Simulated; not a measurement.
**Ta₂ (septet): wB97M-V, B2PLYP over vertical spin and charge gaps, def2-QZVPP**

Aim: run Ta₂ (septet) with these functionals over vertical spin and charge gaps, and hold them against the top wave-function level at the same points.

Method: def2-QZVPP, all electrons in the functionals, frozen cores in the correlation of double hybrids and RPA; program: unnamed code, Gaussian basis.

The runs, in order: wB97M-V, B2PLYP, at charge 0, septet; charge 0, quintet; charge 0, nonet; charge 1, sextet; charge 1, octet.

## Step 1: The geometry

The geometry is a PBE0/def2-TZVP stationary point (not a proven minimum). No spin-orbit coupling is included. Elements past krypton take def2 core potentials.

2 atoms, charge 0, spin multiplicity 7.

Atoms are counted from 1 here; the program's logs count them from 0.

Bond lengths: Ta1–Ta2 2.422 Å.

No dispersion term is added; wB97M-V holds VV10 nonlocal correlation.

The geometry shown and the zero of energy belong to the point charge 0, septet. The yardstick, UCCSD(T), and other wave-function levels (R restricted, U unrestricted, valence and pair active spaces) come from earlier runs.

## Step 2: wB97M-V, charge 0, septet

Input file in.yaml:

```yaml
crystal:
  periodic: [false, false, false]
  atoms:
    - {symbol: Ta, position_ang: [0.000000, 0.000000, 0.000000]}
    - {symbol: Ta, position_ang: [0.000000, 0.000000, 2.421800]}
basis:
  gaussian: {orbitals: "def2-QZVPP.json"}
magnetization: {spin_polarized: true, initial_magnetization: 6}
hamiltonian: {xc: {name: wB97M-V}}
output: {orbitals: {seedname: orbitals}}
```

The run is started by

```bash
$ dft run in.yaml --threads 2 --pin off --events-out ev --progress --plain --max-ram 24576MiB --backend cuda --devices 0, --max-vram 18GiB
```

What it wrote:

```text
Functional definition: wB97M-V
  name "wB97M-V"
  cite "Mardirossian & Head-Gordon, J. Chem. Phys. 144, 214110 (2016) doi:10.1063/1.4952647"
  cite "Becke, J. Chem. Phys. 107, 8554 (1997) doi:10.1063/1.475007"
  cite "Vydrov & Van Voorhis, J. Chem. Phys. 133, 244103 (2010) doi:10.1063/1.3521275"
  # Of w^i u^j: cxij and so on, Table III.
  parameter omega = 0.3/bohr
  parameter cx = 0.15
  parameter cx01 = 1.007
  parameter cx10 = 0.259
  parameter css00 = 0.443
  parameter css04 = -1.437
  parameter css10 = -4.535
  parameter css20 = -3.390
  parameter css43 = 4.278
  parameter cos00 = 1.000
  parameter cos10 = 1.358
  parameter cos20 = 2.924
  parameter cos21 = -8.812
  parameter cos60 = -1.390
  parameter cos61 = 9.142
  parameter b = 6.0
  parameter c = 0.01
  gx(w, u) = 1 - cx + cx01*u + cx10*w
  gss(w, u) = css00 + css04*u^4 + css10*w + css20*w^2 + css43*w^4*u^3
  gos(w, u) = cos00 + cos10*w + (cos20 + cos21*u)*w^2 + (cos60 + cos61*u)*w^6
  exchange = spin_sum(e_x_unif_sr(omega)*gx(b97_w, b97_u_x)) + cx*exact_x_sr(omega) + exact_x_lr(omega)
  correlation = spin_sum(e_c_pw_mod_same_spin*gss(b97_w, b97_u_same))
      + integral(e_c_pw_mod_opposite_spin*gos(b97_w_opposite, b97_u_opposite)) + vv10(b, c)
826 factors; their error is unknown
199 factors; integrals over basis functions are off by at most 5.5e-5 eV
mean field evaluation 1: about -3088.2071 eV, gradient 1.9e1 eV
mean field evaluation 2: about -3088.6195 eV, gradient 1.8e1 eV
mean field evaluation 4: about -3089.8148 eV, gradient 4.3e-1 eV
mean field evaluation 8: about -3089.8238 eV, gradient 7.3e-2 eV
mean field evaluation 16: about -3089.8380 eV, gradient 2.0e-3 eV
mean field evaluation 32: about -3089.9119 eV, gradient 1.7e-1 eV
mean field evaluation 64: about -3089.9260 eV, gradient 1.4e-1 eV
mean field -3089.93160735 eV, -113.5528921393 hartree, gradient 7.5e-6 eV, S^2 12.051935; 7 other end points of the search recorded, 0 dependent functions left out
reference -3089.93164470 eV, -113.5528935118 hartree; 16, 10 occupied and 146, 152 virtual orbitals, 826 factors
Total energy: -3089.93164470 eV, -113.5528935118 hartree
```

It took 38 s on 1 × H100 (card shared with other runs) with 2 threads of AMD EPYC 7R13, shared host; peak host memory 1.1 GiB.

From the report: ⟨S²⟩ of the determinant 12.052 (pure septet: 12.00).

## Step 3: wB97M-V, charge 0, quintet

in.yaml, as its differences from that of step 2:

```diff
@@ -7,3 +7,3 @@
   gaussian: {orbitals: "def2-QZVPP.json"}
-magnetization: {spin_polarized: true, initial_magnetization: 6}
+magnetization: {spin_polarized: true, initial_magnetization: 4}
 hamiltonian: {xc: {name: wB97M-V}}
```

Same command.

What it wrote:

```text
Functional definition: wB97M-V
  name "wB97M-V"
  cite "Mardirossian & Head-Gordon, J. Chem. Phys. 144, 214110 (2016) doi:10.1063/1.4952647"
  cite "Becke, J. Chem. Phys. 107, 8554 (1997) doi:10.1063/1.475007"
  cite "Vydrov & Van Voorhis, J. Chem. Phys. 133, 244103 (2010) doi:10.1063/1.3521275"
  # Of w^i u^j: cxij and so on, Table III.
  parameter omega = 0.3/bohr
  parameter cx = 0.15
  parameter cx01 = 1.007
  parameter cx10 = 0.259
  parameter css00 = 0.443
  parameter css04 = -1.437
  parameter css10 = -4.535
  parameter css20 = -3.390
  parameter css43 = 4.278
  parameter cos00 = 1.000
  parameter cos10 = 1.358
  parameter cos20 = 2.924
  parameter cos21 = -8.812
  parameter cos60 = -1.390
  parameter cos61 = 9.142
  parameter b = 6.0
  parameter c = 0.01
  gx(w, u) = 1 - cx + cx01*u + cx10*w
  gss(w, u) = css00 + css04*u^4 + css10*w + css20*w^2 + css43*w^4*u^3
  gos(w, u) = cos00 + cos10*w + (cos20 + cos21*u)*w^2 + (cos60 + cos61*u)*w^6
  exchange = spin_sum(e_x_unif_sr(omega)*gx(b97_w, b97_u_x)) + cx*exact_x_sr(omega) + exact_x_lr(omega)
  correlation = spin_sum(e_c_pw_mod_same_spin*gss(b97_w, b97_u_same))
      + integral(e_c_pw_mod_opposite_spin*gos(b97_w_opposite, b97_u_opposite)) + vv10(b, c)
826 factors; their error is unknown
199 factors; integrals over basis functions are off by at most 5.5e-5 eV
mean field evaluation 1: about -3087.6327 eV, gradient 2.3e1 eV
mean field evaluation 2: about -3087.9862 eV, gradient 2.2e1 eV
mean field evaluation 4: about -3089.8962 eV, gradient 3.7e-1 eV
mean field evaluation 8: about -3089.9150 eV, gradient 9.7e-2 eV
mean field evaluation 16: about -3089.9152 eV, gradient 9.2e-4 eV
mean field evaluation 32: about -3090.4411 eV, gradient 2.6e-5 eV
mean field evaluation 64: about -3090.0491 eV, gradient 3.8e-2 eV
mean field -3090.44112002 eV, -113.5716163844 hartree, gradient 8.4e-6 eV, S^2 6.007469; 8 other end points of the search recorded, 0 dependent functions left out
reference -3090.44115639 eV, -113.5716177211 hartree; 15, 11 occupied and 147, 151 virtual orbitals, 826 factors
Total energy: -3090.44115639 eV, -113.5716177211 hartree
```

Run time: 35 s. Hardware: 1 × H100 (card shared with other runs) with 2 threads of AMD EPYC 7R13, shared host; peak host memory 1.1 GiB.

From the report: ⟨S²⟩ of the determinant 6.007 (pure quintet: 6.00).

From charge 0, septet: -49.2 kJ/mol.

## Step 4: wB97M-V, charge 0, nonet

in.yaml, as its differences from that of step 3:

```diff
@@ -7,3 +7,3 @@
   gaussian: {orbitals: "def2-QZVPP.json"}
-magnetization: {spin_polarized: true, initial_magnetization: 4}
+magnetization: {spin_polarized: true, initial_magnetization: 8}
 hamiltonian: {xc: {name: wB97M-V}}
```

The command is unchanged.

What it wrote:

```text
Functional definition: wB97M-V
  name "wB97M-V"
  cite "Mardirossian & Head-Gordon, J. Chem. Phys. 144, 214110 (2016) doi:10.1063/1.4952647"
  cite "Becke, J. Chem. Phys. 107, 8554 (1997) doi:10.1063/1.475007"
  cite "Vydrov & Van Voorhis, J. Chem. Phys. 133, 244103 (2010) doi:10.1063/1.3521275"
  # Of w^i u^j: cxij and so on, Table III.
  parameter omega = 0.3/bohr
  parameter cx = 0.15
  parameter cx01 = 1.007
  parameter cx10 = 0.259
  parameter css00 = 0.443
  parameter css04 = -1.437
  parameter css10 = -4.535
  parameter css20 = -3.390
  parameter css43 = 4.278
  parameter cos00 = 1.000
  parameter cos10 = 1.358
  parameter cos20 = 2.924
  parameter cos21 = -8.812
  parameter cos60 = -1.390
  parameter cos61 = 9.142
  parameter b = 6.0
  parameter c = 0.01
  gx(w, u) = 1 - cx + cx01*u + cx10*w
  gss(w, u) = css00 + css04*u^4 + css10*w + css20*w^2 + css43*w^4*u^3
  gos(w, u) = cos00 + cos10*w + (cos20 + cos21*u)*w^2 + (cos60 + cos61*u)*w^6
  exchange = spin_sum(e_x_unif_sr(omega)*gx(b97_w, b97_u_x)) + cx*exact_x_sr(omega) + exact_x_lr(omega)
  correlation = spin_sum(e_c_pw_mod_same_spin*gss(b97_w, b97_u_same))
      + integral(e_c_pw_mod_opposite_spin*gos(b97_w_opposite, b97_u_opposite)) + vv10(b, c)
826 factors; their error is unknown
199 factors; integrals over basis functions are off by at most 5.5e-5 eV
mean field evaluation 1: about -3088.7015 eV, gradient 1.6e1 eV
mean field evaluation 2: about -3089.1200 eV, gradient 1.4e1 eV
mean field evaluation 4: about -3089.8134 eV, gradient 4.2e-1 eV
mean field evaluation 8: about -3089.8329 eV, gradient 7.4e-2 eV
mean field evaluation 16: about -3089.8331 eV, gradient 2.5e-4 eV
mean field evaluation 32: about -3089.5242 eV, gradient 2.6e0 eV
mean field -3089.83306660 eV, -113.5492708334 hartree, gradient 1.6e-5 eV, S^2 20.014984; 2 other end points of the search recorded, 0 dependent functions left out
reference -3089.83310452 eV, -113.5492722271 hartree; 17, 9 occupied and 145, 153 virtual orbitals, 826 factors
Total energy: -3089.83310452 eV, -113.5492722271 hartree
```

Wall time 14 s (1 × H100 (card shared with other runs) with 2 threads of AMD EPYC 7R13, shared host); peak host memory 1.1 GiB.

From the report: ⟨S²⟩ of the determinant 20.015 (pure nonet: 20.00).

From charge 0, septet: +9.5 kJ/mol.

## Step 5: wB97M-V, charge 1, sextet

in.yaml, as its differences from that of step 4:

```diff
@@ -7,3 +7,4 @@
   gaussian: {orbitals: "def2-QZVPP.json"}
-magnetization: {spin_polarized: true, initial_magnetization: 8}
+total_charge: 1
+magnetization: {spin_polarized: true, initial_magnetization: 5}
 hamiltonian: {xc: {name: wB97M-V}}
```

The command is unchanged.

What it wrote:

```text
Functional definition: wB97M-V
  name "wB97M-V"
  cite "Mardirossian & Head-Gordon, J. Chem. Phys. 144, 214110 (2016) doi:10.1063/1.4952647"
  cite "Becke, J. Chem. Phys. 107, 8554 (1997) doi:10.1063/1.475007"
  cite "Vydrov & Van Voorhis, J. Chem. Phys. 133, 244103 (2010) doi:10.1063/1.3521275"
  # Of w^i u^j: cxij and so on, Table III.
  parameter omega = 0.3/bohr
  parameter cx = 0.15
  parameter cx01 = 1.007
  parameter cx10 = 0.259
  parameter css00 = 0.443
  parameter css04 = -1.437
  parameter css10 = -4.535
  parameter css20 = -3.390
  parameter css43 = 4.278
  parameter cos00 = 1.000
  parameter cos10 = 1.358
  parameter cos20 = 2.924
  parameter cos21 = -8.812
  parameter cos60 = -1.390
  parameter cos61 = 9.142
  parameter b = 6.0
  parameter c = 0.01
  gx(w, u) = 1 - cx + cx01*u + cx10*w
  gss(w, u) = css00 + css04*u^4 + css10*w + css20*w^2 + css43*w^4*u^3
  gos(w, u) = cos00 + cos10*w + (cos20 + cos21*u)*w^2 + (cos60 + cos61*u)*w^6
  exchange = spin_sum(e_x_unif_sr(omega)*gx(b97_w, b97_u_x)) + cx*exact_x_sr(omega) + exact_x_lr(omega)
  correlation = spin_sum(e_c_pw_mod_same_spin*gss(b97_w, b97_u_same))
      + integral(e_c_pw_mod_opposite_spin*gos(b97_w_opposite, b97_u_opposite)) + vv10(b, c)
826 factors; their error is unknown
199 factors; integrals over basis functions are off by at most 5.5e-5 eV
mean field evaluation 1: about -3080.7611 eV, gradient 2.7e1 eV
mean field evaluation 2: about -3081.7029 eV, gradient 2.3e1 eV
mean field evaluation 4: about -3083.6860 eV, gradient 5.7e-1 eV
mean field evaluation 8: about -3083.7518 eV, gradient 4.2e-1 eV
mean field evaluation 16: about -3083.7962 eV, gradient 8.9e-2 eV
mean field evaluation 32: about -3084.3104 eV, gradient 1.7e-2 eV
mean field evaluation 64: about -3083.8325 eV, gradient 3.4e-1 eV
mean field evaluation 96: about -3084.3023 eV, gradient 6.2e-1 eV
mean field -3084.31391173 eV, -113.3464456331 hartree, gradient 5.6e-6 eV, S^2 8.763605; 9 other end points of the search recorded, 0 dependent functions left out
reference -3084.31395659 eV, -113.3464472817 hartree; 15, 10 occupied and 147, 152 virtual orbitals, 826 factors
Total energy: -3084.31395659 eV, -113.3464472817 hartree
```

Wall time 42 s (1 × H100 (card shared with other runs) with 2 threads of AMD EPYC 7R13, shared host); peak host memory 1.1 GiB.

From the report: ⟨S²⟩ of the determinant 8.764 (pure sextet: 8.75).

From charge 0, septet: +542.0 kJ/mol.

## Step 6: wB97M-V, charge 1, octet

in.yaml, as its differences from that of step 5:

```diff
@@ -8,3 +8,3 @@
 total_charge: 1
-magnetization: {spin_polarized: true, initial_magnetization: 5}
+magnetization: {spin_polarized: true, initial_magnetization: 7}
 hamiltonian: {xc: {name: wB97M-V}}
```

Same command.

What it wrote:

```text
Functional definition: wB97M-V
  name "wB97M-V"
  cite "Mardirossian & Head-Gordon, J. Chem. Phys. 144, 214110 (2016) doi:10.1063/1.4952647"
  cite "Becke, J. Chem. Phys. 107, 8554 (1997) doi:10.1063/1.475007"
  cite "Vydrov & Van Voorhis, J. Chem. Phys. 133, 244103 (2010) doi:10.1063/1.3521275"
  # Of w^i u^j: cxij and so on, Table III.
  parameter omega = 0.3/bohr
  parameter cx = 0.15
  parameter cx01 = 1.007
  parameter cx10 = 0.259
  parameter css00 = 0.443
  parameter css04 = -1.437
  parameter css10 = -4.535
  parameter css20 = -3.390
  parameter css43 = 4.278
  parameter cos00 = 1.000
  parameter cos10 = 1.358
  parameter cos20 = 2.924
  parameter cos21 = -8.812
  parameter cos60 = -1.390
  parameter cos61 = 9.142
  parameter b = 6.0
  parameter c = 0.01
  gx(w, u) = 1 - cx + cx01*u + cx10*w
  gss(w, u) = css00 + css04*u^4 + css10*w + css20*w^2 + css43*w^4*u^3
  gos(w, u) = cos00 + cos10*w + (cos20 + cos21*u)*w^2 + (cos60 + cos61*u)*w^6
  exchange = spin_sum(e_x_unif_sr(omega)*gx(b97_w, b97_u_x)) + cx*exact_x_sr(omega) + exact_x_lr(omega)
  correlation = spin_sum(e_c_pw_mod_same_spin*gss(b97_w, b97_u_same))
      + integral(e_c_pw_mod_opposite_spin*gos(b97_w_opposite, b97_u_opposite)) + vv10(b, c)
826 factors; their error is unknown
199 factors; integrals over basis functions are off by at most 5.5e-5 eV
mean field evaluation 1: about -3081.6312 eV, gradient 2.3e1 eV
mean field evaluation 2: about -3082.5460 eV, gradient 1.9e1 eV
mean field evaluation 4: about -3083.8708 eV, gradient 5.6e-1 eV
mean field evaluation 8: about -3083.8918 eV, gradient 4.8e-2 eV
mean field evaluation 16: about -3083.9055 eV, gradient 8.9e-4 eV
mean field evaluation 32: about -3083.9337 eV, gradient 1.9e-5 eV
mean field -3083.93368092 eV, -113.3324724087 hartree, gradient 1.3e-5 eV, S^2 15.761122; 4 other end points of the search recorded, 0 dependent functions left out
reference -3083.93372512 eV, -113.3324740327 hartree; 16, 9 occupied and 146, 153 virtual orbitals, 826 factors
Total energy: -3083.93372512 eV, -113.3324740327 hartree
```

Run time: 16 s. Hardware: 1 × H100 (card shared with other runs) with 2 threads of AMD EPYC 7R13, shared host; peak host memory 1.1 GiB.

From the report: ⟨S²⟩ of the determinant 15.761 (pure octet: 15.75).

From charge 0, septet: +578.7 kJ/mol.

(Continued in part 2 of 2.)
